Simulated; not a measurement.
# NbRu: stress in a strained cell

Aim: deform NbRu (zz strain of -2 %) and compute stress, forces and field gradients with LAPW, PAW and all-electron datasets made for the crystal.

Method: DFT PBEsol, scalar-relativistic.

## (1) The structure to begin with

It takes space group P4/mmm (No. 123, tetragonal). Conventional cell: a = 3.000 Å, b = 3.000 Å, c = 3.380 Å, α = 90.00°, β = 90.00°, γ = 90.00°. Around Nb (site symmetry 4/mmm) lie 8 Ru at 2.71 Å and 4 Nb at 3.00 Å. Ru (site symmetry 4/mmm) has 8 Nb at 2.71 Å and 4 Ru at 3.00 Å as nearest neighbours.

Structure file:

```cif
data_structure
_symmetry_space_group_name_H-M 'P4/mmm'
_symmetry_Int_Tables_number 123
_cell_length_a 3.0000
_cell_length_b 3.0000
_cell_length_c 3.3800
_cell_angle_alpha 90.000
_cell_angle_beta 90.000
_cell_angle_gamma 90.000
_cell_volume 30.42
loop_
_atom_site_label
_atom_site_type_symbol
_atom_site_symmetry_multiplicity
_atom_site_Wyckoff_symbol
_atom_site_fract_x
_atom_site_fract_y
_atom_site_fract_z
_atom_site_occupancy
Nb1 Nb 1 a 0.00000 0.00000 0.00000 1
Ru1 Ru 1 d 0.50000 0.50000 0.50000 1
```

The file gives the conventional cell by its symmetry; the runs use the cell typed in the input.

Atoms are numbered in the order of the input: Nb1, Ru2.

## (2) The deformed structure

Space group P4/mmm before, P4/mmm after.

## (3) LAPW, all electrons

The input, input.yaml:

```yaml
crystal:
  lattice:
    - [3.0, 0.0, 0.0]
    - [0.0, 3.0, 0.0]
    - [0.0, 0.0, 3.3124]
  atoms:
    - { symbol: Nb, position: [0.0, 0.0, 0.0] }
    - { symbol: Ru, position: [0.5, 0.5, 0.5] }
kpoints:
  mp_grid: { grid: [11, 11, 10] }
  band_path:
    path:
      - [0.0, 0.0, 0.0]
      - [0.0, 0.5, 0.0]
      - [0.5, 0.5, 0.0]
      - [0.0, 0.0, 0.0]
      - [0.0, 0.0, 0.5]
      - [0.0, 0.5, 0.5]
      - [0.5, 0.5, 0.5]
      - [0.0, 0.0, 0.5]
      - [0.0, 0.5, 0.0]
    npoints: 5
scf:
  occupations: { method: fermi_dirac, width: 0.05 }
hamiltonian:
  xc: pbesol
  pseudopotentials: { kind: all_electron, lapw: { basis_error: 0.0005 } }
output:
  forces: true
  stress: true
  eigenvalues: true
```

Started as:

```
$ dft run input.yaml --threads 1 --pin off --max-ram 3072MiB --backend cpu --events-out ev --progress --plain --runs-dir out
```

Output:

```text
LAPW: plane waves up to 8.564 Å⁻¹, error target 5.0e-4 eV per atom; small_component_spin mean_spin; Nb in spheres of 1.319 Å, 31 of its electrons in bands, Dirac shells []; Ru in spheres of 1.372 Å, 26 of its electrons in bands, Dirac shells []
Engine: dft
Pseudopotentials: kind: all_electron
Pseudopotential: Nb, LAPW, valence charge 31, Koelling and Harmon's equation, gaussian nucleus
Pseudopotential: Ru, LAPW, valence charge 26, Koelling and Harmon's equation, gaussian nucleus
Functional definition: PBEsol
  exchange = pbesol_x
  correlation = pbesol_c
Crystal: 2 atoms, lattice volume = 29.812 Å³
Basis set: ecut = 279.414207223118 eV, 305 PW (Γ), exchange–correlation at level 2
Bands: 35, of which v1, the nominal top of the filled ones, is band 29 counted from 1 (28 counted from 0)
Symmetry: 16 space group operations
Space group: P4/mmm (ITA 123), of the structure as read, at distance tolerance 3.1e-5 Å
k-points: 126 of 1210
Non-local potential: Nb, projectors of the file, none
Non-local potential: Ru, projectors of the file, none
Initial density: superposition of atomic densities (chi_scale 0.1, normalization cell, long waves kept (reshape's long-wave potential 0.00 eV rms))
Initial wavefunctions: plane waves of lowest kinetic energy (no species holds an atomic orbital)
Functional: x = pbesol(κ = 0.804, μ = 0.12345679012345678), c = pbesol(β = 0.046)
iter 1 solved again at ethr=1.35e-3 eV; its pass at ethr=1.00e-1 eV (dr2=7.71e-1 eV) is discarded
SCF iter   1: F=—  HF=-227123.353510 eV  |F-HF|=—  |Δ(HF+E_count)|=         —  Δρ=5.42e-2  dr2=7.72e-1  ethr=1.35e-3  ⟨swp⟩=2.1  Hψ=27177  notcnv=0
preconditioner: auto → Kerker (q_TF=auto, 3.040 Å⁻¹)  [metal: Δε(μ)=0.005 eV  Ē_g=8.004 eV  σ=0.050 eV  W_gap=0.03  n_scr=18 (ndim 8)  ℏωp=24.5 eV  f_vac=0.000  D(μ)=2.25/eV (n_scr^D=26)]
SCF iter   2: F=—  HF=-227122.473852 eV  |F-HF|=—  |Δ(HF+E_count)|=   8.80e-1  Δρ=4.42e-2  dr2=1.05e0  ethr=1.35e-3  ⟨swp⟩=2.1  Hψ=13590  notcnv=0
SCF iter   3: F=—  HF=-227122.541071 eV  |F-HF|=—  |Δ(HF+E_count)|=   6.72e-2  Δρ=3.83e-2  dr2=6.01e-1  ethr=1.35e-3  ⟨swp⟩=2.0  Hψ=12034  notcnv=0
SCF iter   4: F=—  HF=-227122.249623 eV  |F-HF|=—  |Δ(HF+E_count)|=   2.91e-1  Δρ=1.65e-2  dr2=1.34e-1  ethr=1.05e-3  ⟨swp⟩=2.0  Hψ=12096  notcnv=0
iter 5 solved again at ethr=6.76e-6 eV; its pass at ethr=2.35e-4 eV (dr2=3.85e-3 eV) is discarded
SCF iter   5: F=—  HF=-227122.236007 eV  |F-HF|=—  |Δ(HF+E_count)|=         —  Δρ=4.17e-3  dr2=3.86e-3  ethr=6.76e-6  ⟨swp⟩=2.0  Hψ=21720  notcnv=0
the basis was enlarged: its passes take 452.1 KiB over the memory plan, 1 of 1 planned eigensolver slots
SCF iter   6: F=—  HF=-227122.235724 eV  |F-HF|=—  |Δ(HF+E_count)|=   2.82e-4  Δρ=1.28e-3  dr2=5.71e-4  ethr=6.76e-6  ⟨swp⟩=2.0  Hψ=13000  notcnv=0
SCF iter   7: F=—  HF=-227122.235735 eV  |F-HF|=—  |Δ(HF+E_count)|=   1.10e-5  Δρ=9.53e-4  dr2=5.22e-4  ethr=1.00e-6  ⟨swp⟩=2.0  Hψ=12998  notcnv=0
SCF iter   8: F=—  HF=-227122.235653 eV  |F-HF|=—  |Δ(HF+E_count)|=   8.23e-5  Δρ=3.76e-4  dr2=8.08e-5  ethr=9.16e-7  ⟨swp⟩=2.0  Hψ=12996  notcnv=0
SCF iter   9: F=—  HF=-227122.235636 eV  |F-HF|=—  |Δ(HF+E_count)|=   1.67e-5  Δρ=3.32e-5  dr2=2.90e-7  ethr=1.42e-7  ⟨swp⟩=2.0  Hψ=12998  notcnv=0
SCF iter  10: F=—  HF=-227122.235637 eV  |F-HF|=—  |Δ(HF+E_count)|=   1.77e-7  Δρ=3.32e-5  dr2=6.44e-7  ethr=5.08e-10  ⟨swp⟩=2.0  Hψ=12998  notcnv=0
SCF iter  11: F=-227122.235636 eV  HF=-227122.235636 eV  |F-HF|=6.46e-9  |Δ(HF+E_count)|=   1.35e-7  Δρ=4.81e-6  dr2=7.34e-9  ethr=5.08e-10  ⟨swp⟩=2.0  Hψ=12998  notcnv=0
SCF 1 converged in 11 iterations: F = -227122.235636 eV  dr2 = 7.34e-9
NSCF: frozen V_eff on 41 k-points
SCF converged after 11 iterations
Free energy (F): -227122.235636 eV
Harris-Foulkes:  -227122.235636 eV  (|F-HF|=6.46e-9)
Internal energy: -227122.214724 eV  (E = F + TS)
E sigma→0 (E₀):  -227122.225180 eV
Entropy (-TS):   -0.020912 eV (-10.456 meV/atom)
Fermi energy:    24.479450 eV
--- Per-component energies (eV) ---
  E_band       = -6906.631915
  E_kinetic    = 235616.002916
  E_xc         = -6762.594922
  E_electrostatic = -455975.622718  (all electrons and nuclei)
  E_smearing   = -0.020912  (= −TS)
  E_closure    = 0.000000  (closes the sum)
  E_atoms      = -227100.850426  (free atoms, spherical and without spin; not in F)
  Σ components = -227122.235636   (vs F -227122.235636, Δ=0.00e0)
  Basis errors (estimates in eV, not in F): energy 1.2e-4 per atom: plane waves 9.6e-5 (5.0e-5 summed), levels above the bands 7.3e-89, relativity 1.9e-8, radial functions 2.1e-5, core shells 4.8e-7; eigenvalues (radial functions only) 1.9e-6; not estimated: angular momenta, meshes, grids; target (lapw.basis_error) 5.0e-4; muffin-tin radii Nb 1.319 Å, Ru 1.372 Å
--- Forces (eV/Å), atoms counted from 1 ---
  atom   1  Nb    -0.00000000     0.00000000     0.00000000
  atom   2  Ru    -0.00000000     0.00000000     0.00000000
  max |Σ_I F_I| component: 2.56e-30 eV/Å
--- Stress (GPa, compression-positive) ---
       10.310890       0.000000       0.000000
        0.000000      10.310890       0.000000
        0.000000       0.000000      10.423055
  P = ⅓ Tr σ = 10.3483 GPa (103.483 kbar)
--- Band table (eV; the first three rows and the last of 126) ---
  k-point 0: bands = ["-410.5969", "-318.7357", "-318.7357", "-318.7340", "-245.2584", "-245.2451", "-245.2234", "-245.2234", "-245.1986", "-168.6036", "-168.6005", "-168.5966", "-168.5911", "-168.5911", "-48.4023", "-30.7403", "-18.4570", "-18.3725", "-18.3725", "-6.7238", "-6.5474", "-6.5474", "16.7924", "18.2956", "18.5171", "21.9801", "21.9801", "22.8723", "24.8077", "26.1203", "28.3633", "28.5518", "28.5518", "31.7926", "34.3874"]
  k-point 1: bands = ["-410.5969", "-318.7357", "-318.7357", "-318.7340", "-245.2584", "-245.2451", "-245.2234", "-245.2234", "-245.1986", "-168.6036", "-168.6005", "-168.5966", "-168.5911", "-168.5911", "-48.4018", "-30.7396", "-18.4603", "-18.3713", "-18.3713", "-6.7547", "-6.5487", "-6.5487", "16.9948", "18.4512", "18.6155", "22.0140", "22.0140", "22.9311", "24.5643", "26.1109", "28.0671", "28.0671", "28.2397", "31.2639", "35.0880"]
  k-point 2: bands = ["-410.5969", "-318.7357", "-318.7357", "-318.7340", "-245.2584", "-245.2451", "-245.2234", "-245.2234", "-245.1986", "-168.6036", "-168.6005", "-168.5966", "-168.5911", "-168.5911", "-48.4007", "-30.7378", "-18.4689", "-18.3683", "-18.3683", "-6.8347", "-6.5523", "-6.5523", "17.5700", "18.8794", "18.9061", "22.1209", "22.1209", "23.0964", "23.9189", "26.0364", "27.0547", "27.0547", "27.9093", "30.0433", "36.7378"]
  k-point 125: bands = ["-410.5969", "-318.7357", "-318.7357", "-318.7340", "-245.2584", "-245.2451", "-245.2234", "-245.2234", "-245.1986", "-168.6036", "-168.6005", "-168.5966", "-168.5911", "-168.5911", "-48.3681", "-30.6016", "-18.5342", "-18.5333", "-18.4763", "-7.1154", "-7.1125", "-6.8987", "20.6601", "20.8283", "21.1603", "21.4557", "21.6860", "21.7538", "24.1851", "24.9503", "27.7694", "28.7006", "32.5955", "34.4067", "34.9727"]
```

Run time: 48 s. Hardware: 1 thread of Arm Neoverse V2, shared host; peak memory 0.6 GiB.

Result: pressure 10.35 GPa; no gap.

## (4) PAW with frozen cores

The input, input.yaml:

```yaml
crystal:
  lattice:
    - [3.0, 0.0, 0.0]
    - [0.0, 3.0, 0.0]
    - [0.0, 0.0, 3.3124]
  atoms:
    - { symbol: Nb, position: [0.0, 0.0, 0.0] }
    - { symbol: Ru, position: [0.5, 0.5, 0.5] }
kpoints:
  mp_grid: { grid: [11, 11, 10] }
scf:
  occupations: { method: fermi_dirac, width: 0.05 }
hamiltonian:
  xc: pbesol
  pseudopotentials: { kind: paw }
output:
  forces: true
  stress: true
  eigenvalues: true
  efg: { contact_densities: true }
```

Started as:

```
$ dft run input.yaml --threads 1 --pin off --max-ram 3072MiB --backend cpu --events-out ev --progress --plain --runs-dir out
```

Output:

```text
Nb, Ru: output.efg is read without spin–orbit coupling, which moves field gradients at and beside such atoms by some per cent and up to a factor of two; PAW files take it under magnetization.noncollinear and magnetization.spin_orbit
Engine: dft
Pseudopotentials: kind: paw
Pseudopotential: Nb, paw, valence charge 13, recommended cutoff 420 eV (normal)
Pseudopotential: Ru, paw, valence charge 16, recommended cutoff 420 eV (normal)
Functional definition: PBEsol
  exchange = pbesol_x
  correlation = pbesol_c
Crystal: 2 atoms, lattice volume = 29.812 Å³
Basis set: ecut = 420 eV, 571 PW (Γ), exchange–correlation on 48×48×48 points (8 copies of the dense FFT grid, shifted against one another)
Bands: 19, of which v1, the nominal top of the filled ones, is band 15 counted from 1 (14 counted from 0)
Symmetry: 16 space group operations
Space group: P4/mmm (ITA 123), of the structure as read, at distance tolerance 3.1e-5 Å
k-points: 126 of 1210
Non-local potential: Nb, projectors of the file, l = 0: 3, l = 1: 2, l = 2: 2, l = 3: 1
Non-local potential: Ru, projectors of the file, l = 0: 3, l = 1: 2, l = 2: 2, l = 3: 1
PAW form: soft (Blöchl's): semilocal exchange-correlation on the pseudo side does not see the compensation charge
PAW frozen core: Nb, regenerated for the run's functional, and the local potential with it (the file was generated under x = pbe(κ = 0.804, μ = 0.2195149727645171), c = pbe(β = 0.06672455060314922))
PAW frozen core: Ru, regenerated for the run's functional, and the local potential with it (the file was generated under x = pbe(κ = 0.804, μ = 0.2195149727645171), c = pbe(β = 0.06672455060314922))
PAW one-centre angular grid: Nb, 590 points (default); XC on 64 Gauss nodes
PAW one-centre angular grid: Ru, 590 points (default); XC on 64 Gauss nodes
Initial density: superposition of atomic densities (neutral atoms: chi_scale 0, normalization atom), corrected by the library's trained network
Initial wavefunctions: pseudopotential atomic-orbital guess
Functional: x = pbesol(κ = 0.804, μ = 0.12345679012345678), c = pbesol(β = 0.046)
SCF iter   1: F=—  HF=-10312.271419 eV  |F-HF|=—  |Δ(HF+E_count)|=         —  Δρ=7.23e-3  dr2=1.23e-2  ethr=1.77e-3  ⟨swp⟩=5.1  Hψ=9966  notcnv=0
preconditioner: auto → none  [metal: Δε(μ)=0.003 eV  Ē_g=5.445 eV  σ=0.050 eV  W_gap=0.01  n_scr=6 (ndim 8)  ℏωp=24.5 eV  f_vac=0.000  D(μ)=2.54/eV (n_scr^D=28)  sad-step TF]
SCF iter   2: F=—  HF=-10312.269148 eV  |F-HF|=—  |Δ(HF+E_count)|=   2.27e-3  Δρ=3.55e-3  dr2=3.00e-3  ethr=4.25e-5  ⟨swp⟩=2.2  Hψ=4912  notcnv=0
SCF iter   3: F=—  HF=-10312.268095 eV  |F-HF|=—  |Δ(HF+E_count)|=   1.05e-3  Δρ=4.29e-4  dr2=4.83e-5  ethr=1.04e-5  ⟨swp⟩=2.3  Hψ=3716  notcnv=0
SCF iter   4: F=—  HF=-10312.268100 eV  |F-HF|=—  |Δ(HF+E_count)|=   4.05e-6  Δρ=1.18e-4  dr2=3.92e-6  ethr=1.66e-7  ⟨swp⟩=2.2  Hψ=2916  notcnv=0
iter 5 did not close the SCF: its close was put off for the readings that it lacked (scf_convergence_deferred on its scf_iter line)
SCF iter   5: F=-10312.268099 eV  HF=-10312.268099 eV  |F-HF|=4.87e-8  |Δ(HF+E_count)|=   4.06e-7  Δρ=1.72e-5  dr2=7.01e-8  ethr=1.35e-8  ⟨swp⟩=1.2  Hψ=2478  notcnv=0
SCF iter   6: F=-10312.268099 eV  HF=-10312.268099 eV  |F-HF|=1.29e-9  |Δ(HF+E_count)|=   5.01e-9  Δρ=3.08e-6  dr2=2.23e-9  ethr=2.42e-10  ⟨swp⟩=2.8  Hψ=8469  notcnv=0
SCF 1 converged in 6 iterations: F = -10312.268099 eV  dr2 = 2.23e-9
SCF converged after 6 iterations
Free energy (F): -10312.268099 eV
Harris-Foulkes:  -10312.268099 eV  (|F-HF|=1.29e-9)
Internal energy: -10312.247174 eV  (E = F + TS)
E sigma→0 (E₀):  -10312.257637 eV
Entropy (-TS):   -0.020925 eV (-10.462 meV/atom)
Fermi energy:    22.152666 eV
--- Per-component energies (eV) ---
  E_band       = -102.299627
  E_kinetic    = 914.715634
  E_local      = -1974.496116  (includes V_loc(G=0)·N_el)
  E_nonlocal   = 466.103329
  E_hartree    = 638.722959
  E_xc         = -366.045259
  E_vxc        = -453.921656  (∫ρ·V_xc dr)
  E_paw        = -6417.628324  (= ΣΔE_a)
  E_vpaw       = -332.148312  (= ΣTr[D̂ρ^β])
  E_aug_tail   = -0.000191  (compensation charges beyond the density's cutoff)
  E_ewald      = -3574.061211
  E_core_change = 0.442005  (= ΣΔE_core)
  E_smearing   = -0.020925  (= −TS)
  E_closure    = -0.000000  (closes the sum)
  Σ components = -10312.268099   (vs F -10312.268099, Δ=0.00e0)
--- Forces (eV/Å), atoms counted from 1 ---
  atom   1  Nb    -0.00000000    -0.00000000     0.00000000
  atom   2  Ru     0.00000000    -0.00000000     0.00000000
  max |Σ_I F_I| component: 4.77e-29 eV/Å
--- Stress (GPa, compression-positive) ---
       10.314853       0.000000       0.000000
        0.000000      10.314853       0.000000
        0.000000       0.000000      10.457967
  P = ⅓ Tr σ = 10.3626 GPa (103.626 kbar)
--- PAW observables at the nuclei: V_zz in 10²¹ V/m², potentials from the cell's mean, atoms counted from 1 ---
  atom   1  Nb V_zz =    -0.181608   η = 0.0000   by run symmetry: allowed
            electrostatic potential = -6148.728579 V   contact ρ = 540055.073029 e/Å³
  atom   2  Ru V_zz =    +4.004184   η = 0.0000   by run symmetry: allowed
            electrostatic potential = -6804.244326 V   contact ρ = 718389.051571 e/Å³
--- Band table (eV; the first three rows and the last of 126) ---
  k-point 0: bands = ["-50.7369", "-33.0672", "-20.7912", "-20.7064", "-20.7064", "-9.0531", "-8.8768", "-8.8768", "14.4673", "15.9698", "16.1914", "19.6530", "19.6530", "20.5450", "22.4786", "23.7912", "26.0339", "26.2224", "26.2224"]
  k-point 1: bands = ["-50.7364", "-33.0665", "-20.7945", "-20.7052", "-20.7052", "-9.0840", "-8.8782", "-8.8782", "14.6697", "16.1254", "16.2899", "19.6870", "19.6870", "20.6039", "22.2356", "23.7819", "25.7387", "25.7387", "25.9107"]
  k-point 2: bands = ["-50.7352", "-33.0647", "-20.8031", "-20.7022", "-20.7022", "-9.1640", "-8.8817", "-8.8817", "15.2450", "16.5537", "16.5806", "19.7942", "19.7942", "20.7695", "21.5913", "23.7079", "24.7275", "24.7275", "25.5810"]
  k-point 125: bands = ["-50.7026", "-32.9284", "-20.8680", "-20.8670", "-20.8105", "-9.4447", "-9.4418", "-9.2281", "18.3348", "18.5029", "18.8349", "19.1303", "19.3608", "19.4286", "21.8575", "22.6227", "25.4415", "26.3724", "30.2697"]
```

Run time: 4.6 s. Hardware: 1 thread of Arm Neoverse V2, shared host; peak memory 0.39 GiB.

Result: pressure 10.36 GPa; no gap; Vzz Nb1 -0.18 (η = 0.00), Ru2 4.00 (η = 0.00) (10²¹ V/m²).

(Part 1 of 2 ends here.)
